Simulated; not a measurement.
**The first electron to leave Hs⁶⁺**

Hs⁶⁺ stands in [Rn] 5f14 6d(3/2: 2, 5/2: 0). From which sub-shell is an electron easiest to take? Each removal is a run of its own. The parent's configuration is the lowest that an earlier search found at this level.

The numbers are computed with a radial shooting solver on a logarithmic mesh, Libxc functionals (Dirac Kohn-Sham, PBE, spin-unpolarised, spherical densities, finite nucleus), except any that are marked as measured or tabulated.

2 further runs of the same task are left out: 2 set aside as unsound or not needed.

### Step 1. The system

```
element            : hassium (Z = 108)
charge             : +6
electrons          : 102
configuration      : [Rn] 5f14 6d(3/2: 2, 5/2: 0)
nuclear rms radius : 5.9666 fm
```

In the logs a row gives level, spin channel, occupation and eigenvalue; Etot, Ekin, Encl (electron-nucleus), Eh (Hartree) and Exc are energies, all in hartree; err is the last residual, it the number of iterations.

A shell typed twice in an input gives the lower j, then the higher j.

### Step 2. The parent, Hs⁶⁺

From an earlier run at this level the parent has E = -42853.697528 hartree and these outer levels (eV):

| level | occupation | energy (eV) |
| --- | --- | --- |
| 5d5/2 | 6 | -279.39 |
| 6s1/2 | 2 | -175.10 |
| 6p1/2 | 2 | -142.18 |
| 5f5/2 | 6 | -116.61 |
| 5f7/2 | 8 | -112.07 |
| 6p3/2 | 4 | -110.06 |
| 6d3/2 | 2 | -71.115 |
| 6d5/2 | 0 | -67.976 |

### Step 3. Remove 6d3/2: [Rn] 5f14 6d(3/2: 1, 5/2: 0)

Settings of this run:

```text
Z 108
configuration [Rn] 5f14 6d1 6d0
relativity Dirac
functional pbe,pbe
spin unpolarised
j_filling energy
nucleus finite rms 5.9666 fm
c 137.035999084
```

Log:

```text
1s1/2   1   2.0000       -6378.30419679
2s1/2   1   2.0000       -1275.62907536
2p1/2   1   2.0000       -1240.76270286
2p3/2   1   4.0000        -916.19339537
3s1/2   1   2.0000        -340.37724620
3p1/2   1   2.0000        -323.52059355
3p3/2   1   4.0000        -245.71237499
3d3/2   1   4.0000        -219.26210274
3d5/2   1   6.0000        -205.35953887
4s1/2   1   2.0000         -97.29055500
4p1/2   1   2.0000         -89.15248451
4p3/2   1   4.0000         -67.31913588
4d3/2   1   4.0000         -54.60192904
4d5/2   1   6.0000         -50.94052279
4f5/2   1   6.0000         -34.21158770
4f7/2   1   8.0000         -33.15154325
5s1/2   1   2.0000         -26.52454422
5p1/2   1   2.0000         -22.97322872
5p3/2   1   4.0000         -16.92258557
5d3/2   1   4.0000         -11.73988344
5d5/2   1   6.0000         -10.86581499
5f5/2   1   6.0000          -4.87854827
5f7/2   1   8.0000          -4.71075669
6s1/2   1   2.0000          -7.01777535
6p1/2   1   2.0000          -5.80082849
6p3/2   1   4.0000          -4.59553999
6d3/2   1   1.0000          -3.12362433
6d5/2   1   0.0000          -2.99848562
Etot -42850.830644587004
Ekin 58834.21129704459
Encl -116182.97940996132
Eh 15147.745910626338
Exc -649.8084422966158
err 1.30396701834505e-08
it 15
```

E − E(parent) = 78.012 eV.

### Step 4. Remove 6p3/2: [Hg] 5f14 6p(1/2: 2, 3/2: 3) 6d(3/2: 2, 5/2: 0)

Input: that of step 3 with these lines changed.

```diff
@@ -1,3 +1,3 @@
 Z 108
-configuration [Rn] 5f14 6d1 6d0
+configuration [Hg] 5f14 6p2 6p3 6d2 6d0
 relativity Dirac
```

Log:

```text
1s1/2   1   2.0000       -6378.40437739
2s1/2   1   2.0000       -1275.71598672
2p1/2   1   2.0000       -1240.85256867
2p3/2   1   4.0000        -916.27973411
3s1/2   1   2.0000        -340.46036008
3p1/2   1   2.0000        -323.60408861
3p3/2   1   4.0000        -245.79548692
3d3/2   1   4.0000        -219.34464023
3d5/2   1   6.0000        -205.44199240
4s1/2   1   2.0000         -97.37380102
4p1/2   1   2.0000         -89.23580960
4p3/2   1   4.0000         -67.40232715
4d3/2   1   4.0000         -54.68496614
4d5/2   1   6.0000         -51.02350619
4f5/2   1   6.0000         -34.29442917
4f7/2   1   8.0000         -33.23438586
5s1/2   1   2.0000         -26.60640368
5p1/2   1   2.0000         -23.05510432
5p3/2   1   4.0000         -17.00416401
5d3/2   1   4.0000         -11.82080430
5d5/2   1   6.0000         -10.94635355
5f5/2   1   6.0000          -4.95450975
5f7/2   1   8.0000          -4.78607725
6s1/2   1   2.0000          -7.08432107
6p1/2   1   2.0000          -5.86342948
6p3/2   1   3.0000          -4.64722782
6d3/2   1   2.0000          -3.16376046
6d5/2   1   0.0000          -3.03618151
Etot -42849.352921198595
Ekin 58832.6456145605
Encl -116171.98486103507
Eh 15139.624733417098
Exc -649.6384081411139
err 1.4777176087716205e-08
it 15
```

E − E(parent) = 118.22 eV.

### Step 5. Remove 5f7/2: [Rn] 5f(5/2: 6, 7/2: 7) 6d(3/2: 2, 5/2: 0)

Input: that of step 4 with these lines changed.

```diff
@@ -1,3 +1,3 @@
 Z 108
-configuration [Hg] 5f14 6p2 6p3 6d2 6d0
+configuration [Rn] 5f6 5f7 6d2 6d0
 relativity Dirac
```

Log:

```text
1s1/2   1   2.0000       -6378.59456823
2s1/2   1   2.0000       -1275.93684126
2p1/2   1   2.0000       -1241.06515147
2p3/2   1   4.0000        -916.50298362
3s1/2   1   2.0000        -340.71273236
3p1/2   1   2.0000        -323.85420739
3p3/2   1   4.0000        -246.04866078
3d3/2   1   4.0000        -219.59622297
3d5/2   1   6.0000        -205.69495797
4s1/2   1   2.0000         -97.61986667
4p1/2   1   2.0000         -89.48189834
4p3/2   1   4.0000         -67.64554801
4d3/2   1   4.0000         -54.92889526
4d5/2   1   6.0000         -51.26685322
4f5/2   1   6.0000         -34.54218037
4f7/2   1   8.0000         -33.48171516
5s1/2   1   2.0000         -26.83587755
5p1/2   1   2.0000         -23.28260921
5p3/2   1   4.0000         -17.21628738
5d3/2   1   4.0000         -12.02343072
5d5/2   1   6.0000         -11.14291059
5f5/2   1   6.0000          -5.12116195
5f7/2   1   7.0000          -4.94870846
6s1/2   1   2.0000          -7.19350532
6p1/2   1   2.0000          -5.96011568
6p3/2   1   4.0000          -4.71482614
6d3/2   1   2.0000          -3.20771281
6d5/2   1   0.0000          -3.07592883
Etot -42849.16686231249
Ekin 58834.062987121244
Encl -116152.25665801743
Eh 15118.24387730857
Exc -649.2170687248808
err 1.3865393017905774e-08
it 15
```

E − E(parent) = 123.29 eV.

### Step 6. Remove 5f5/2: [Rn] 5f(5/2: 5, 7/2: 8) 6d(3/2: 2, 5/2: 0)

Input: that of step 5 with these lines changed.

```diff
@@ -1,3 +1,3 @@
 Z 108
-configuration [Rn] 5f6 5f7 6d2 6d0
+configuration [Rn] 5f5 5f8 6d2 6d0
 relativity Dirac
```

Log:

```text
1s1/2   1   2.0000       -6378.61115574
2s1/2   1   2.0000       -1275.95412658
2p1/2   1   2.0000       -1241.08228511
2p3/2   1   4.0000        -916.52028978
3s1/2   1   2.0000        -340.72876917
3p1/2   1   2.0000        -323.87050026
3p3/2   1   4.0000        -246.06418685
3d3/2   1   4.0000        -219.61250877
3d5/2   1   6.0000        -205.71106395
4s1/2   1   2.0000         -97.63315467
4p1/2   1   2.0000         -89.49522349
4p3/2   1   4.0000         -67.65864706
4d3/2   1   4.0000         -54.94203094
4d5/2   1   6.0000         -51.27992292
4f5/2   1   6.0000         -34.55526505
4f7/2   1   8.0000         -33.49473761
5s1/2   1   2.0000         -26.84640309
5p1/2   1   2.0000         -23.29294767
5p3/2   1   4.0000         -17.22500112
5d3/2   1   4.0000         -12.03146296
5d5/2   1   6.0000         -11.15047804
5f5/2   1   5.0000          -5.12702564
5f7/2   1   8.0000          -4.95433909
6s1/2   1   2.0000          -7.19645877
6p1/2   1   2.0000          -5.96262175
6p3/2   1   4.0000          -4.71640733
6d3/2   1   2.0000          -3.20867064
6d5/2   1   0.0000          -3.07679236
Etot -42848.994292275165
Ekin 58833.601525436214
Encl -116150.51018997314
Eh 15117.109659792062
Exc -649.1952875303002
err 1.3821257115362219e-08
it 15
```

E − E(parent) = 127.98 eV.

### Step 7. All runs together

| case | final configuration | Δ-SCF (eV) | −ε of the level emptied (eV) |
| --- | --- | --- | --- |
| remove 6d3/2 | [Rn] 5f14 6d(3/2: 1, 5/2: 0) | 78.012 | 71.115 |
| remove 6p3/2 | [Hg] 5f14 6p(1/2: 2, 3/2: 3) 6d(3/2: 2, 5/2: 0) | 118.22 | 110.06 |
| remove 5f7/2 | [Rn] 5f(5/2: 6, 7/2: 7) 6d(3/2: 2, 5/2: 0) | 123.29 | 112.07 |
| remove 5f5/2 | [Rn] 5f(5/2: 5, 7/2: 8) 6d(3/2: 2, 5/2: 0) | 127.98 | 116.61 |

Removal from 6d3/2 costs least (78.012 eV), ahead of 6p3/2 (118.22 eV). 6d3/2 is also the highest occupied level of the parent. NIST lists 78.1 eV (semi-empirical), between the same two configurations. Spin polarisation and multiplet splitting are left out, so open shells lie too high by an amount that depends on their filling.

Timing: 5 timed runs behind this needed 0.22 to 0.23 s of wall time each (median 0.22 s), on one thread (processor not recorded).
